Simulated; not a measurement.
# C: an internal coordinate against the cell

Aim: map the energy of C (P6_3mc, No. 186; 12 atoms in the cell) over two coordinates, and find its wells, ridges and stiffness.

Program: an electronic-structure code. Level of theory: DFT LDA, scalar-relativistic, plane waves, PAW. These are calculated values, not measurements.

15 further runs of the same task are left out: 15 set aside as unsound or not needed.

**1. The system as given**

The structure is hexagonal, space group P6_3mc (No. 186). The conventional cell has a = 2.456 Å, b = 2.456 Å, c = 29.492 Å, α = 90.00°, β = 90.00°, γ = 120.00°. Around C (site symmetry 3m) lie 3 C at 1.42 Å.

As a file:

```xyz
12
Lattice="2.4562 0.0000 0.0000 -1.2281 2.1272 0.0000 0.0000 0.0000 29.4919" Properties=species:S:1:pos:R:3 pbc="T T T"
C     1.2281    0.7091   29.4439
C     1.2281    0.7091   14.6979
C     1.2281    0.7091   21.6113
C     1.2281    0.7091    6.8654
C     0.0000    0.0000   18.1622
C     0.0000    1.4181    6.8654
C     0.0000    0.0000    3.4163
C     1.2281    0.7091   18.1623
C     0.0000    1.4181   21.6114
C     0.0000    1.4181    3.4163
C     0.0000    1.4181   14.6979
C     0.0000    1.4181   29.4439
```

Source of the structure: the Materials Project (structure only).

**2. A first look at the start**

input.yaml reads:

```yaml
crystal:
  lattice:
    - [2.4562499605, 0.0, 0.0]
    - [-1.2281249803, 2.1271748638, 0.0]
    - [0.0, 0.0, 29.4918787]
  atoms:
    - { symbol: C, position: [0.66666667, 0.33333333, 0.9983718] }
    - { symbol: C, position: [0.66666667, 0.33333333, 0.49837191] }
    - { symbol: C, position: [0.66666667, 0.33333333, 0.73278795] }
    - { symbol: C, position: [0.66666667, 0.33333333, 0.23279033] }
    - { symbol: C, position: [0.0, 0.0, 0.61583799] }
    - { symbol: C, position: [0.33333333, 0.66666667, 0.23278795] }
    - { symbol: C, position: [0.0, 0.0, 0.11583799] }
    - { symbol: C, position: [0.66666667, 0.33333333, 0.61584001] }
    - { symbol: C, position: [0.33333333, 0.66666667, 0.73279033] }
    - { symbol: C, position: [0.33333333, 0.66666667, 0.11584001] }
    - { symbol: C, position: [0.33333333, 0.66666667, 0.4983718] }
    - { symbol: C, position: [0.33333333, 0.66666667, 0.99837191] }
basis:
  ecutwfc: 520.0
kpoints:
  mp_grid: { grid: [9, 9, 1] }
hamiltonian:
  xc: lda
  pseudopotentials: { kind: paw, paw: { folder: soft_1 } }
scf:
  occupations: { method: gaussian, width: 0.1 }
output:
  forces: true
  stress: true
  eigenvalues: true
```

On the command line:

```bash
$ dft run input.yaml --threads 4 --pin off --max-ram 8192MiB --backend cpu --events-out ev --progress --plain --runs-dir out
```

What it wrote (excerpt; [...] marks lines left out):

```text
Warning: <dir> the record states the generating functional pbe (its physics header spells it `PBE`), which answers neither for hamiltonian.xc's functional nor for the lda family's — results may be inconsistent (PPs are generated against a specific XC)
Warning: RAYON_NUM_THREADS=4 ignored (pool sized by the plan → 4); use --threads N
[...]
Pseudopotentials: kind: paw
Pseudopotential: C, paw, valence charge 4, recommended cutoff 420 eV (normal), <dir>
Functional definition: SPW92
[...]
Crystal: 12 atoms, lattice volume = 154.091 Å³
Basis set: ecut = 520 eV, 4171 PW (Γ)
Bands: 36, of which v1, the nominal top of the filled ones, is band 24 counted from 1 (23 counted from 0)
Symmetry: 12 space group operations
Space group: P63mc (ITA 186), of the structure as read, at distance tolerance 5.4e-5 Å
k-points: 12 of 81
[...]
SCF converged after 8 iterations
Free energy (F): -2915.691646 eV
[...]
E sigma→0 (E₀):  -2915.686087 eV
Entropy (-TS):   -0.011119 eV (-0.927 meV/atom)
Fermi energy:    3.210957 eV
[...]
--- Forces (eV/Å), atoms counted from 1 ---
  atom   1  C      0.00000000    -0.00000000     0.00625496
  atom   2  C     -0.00000000    -0.00000000     0.03074321
  atom   3  C     -0.00000000    -0.00000000    -0.02934796
  atom   4  C     -0.00000000     0.00000000    -0.00588925
  atom   5  C     -0.00000000    -0.00000000    -0.00052158
  atom   6  C      0.00000000     0.00000000    -0.02934796
  atom   7  C      0.00000000     0.00000000    -0.00052158
  atom   8  C     -0.00000000     0.00000000    -0.00125373
[...]
--- Stress (GPa, compression-positive) ---
       -3.968799      -0.000000       0.000000
        0.000000      -3.968799      -0.000000
       -0.000000      -0.000000      -0.518303
  P = ⅓ Tr σ = -2.8186 GPa (-28.186 kbar)
--- Band table (eV; the first three rows and the last of 12) ---
[...]
```

It took 4.2 s on 4 threads of AMD EPYC 7R43 (Zen 3), shared host; peak memory 0.48 GiB.

The probe gives pressure -2.8 GPa, largest force 0.03 eV/Å, gap on this mesh none (metal). By this gap the next run takes a mesh of 18×18×2.

[end of part 1 of 4]
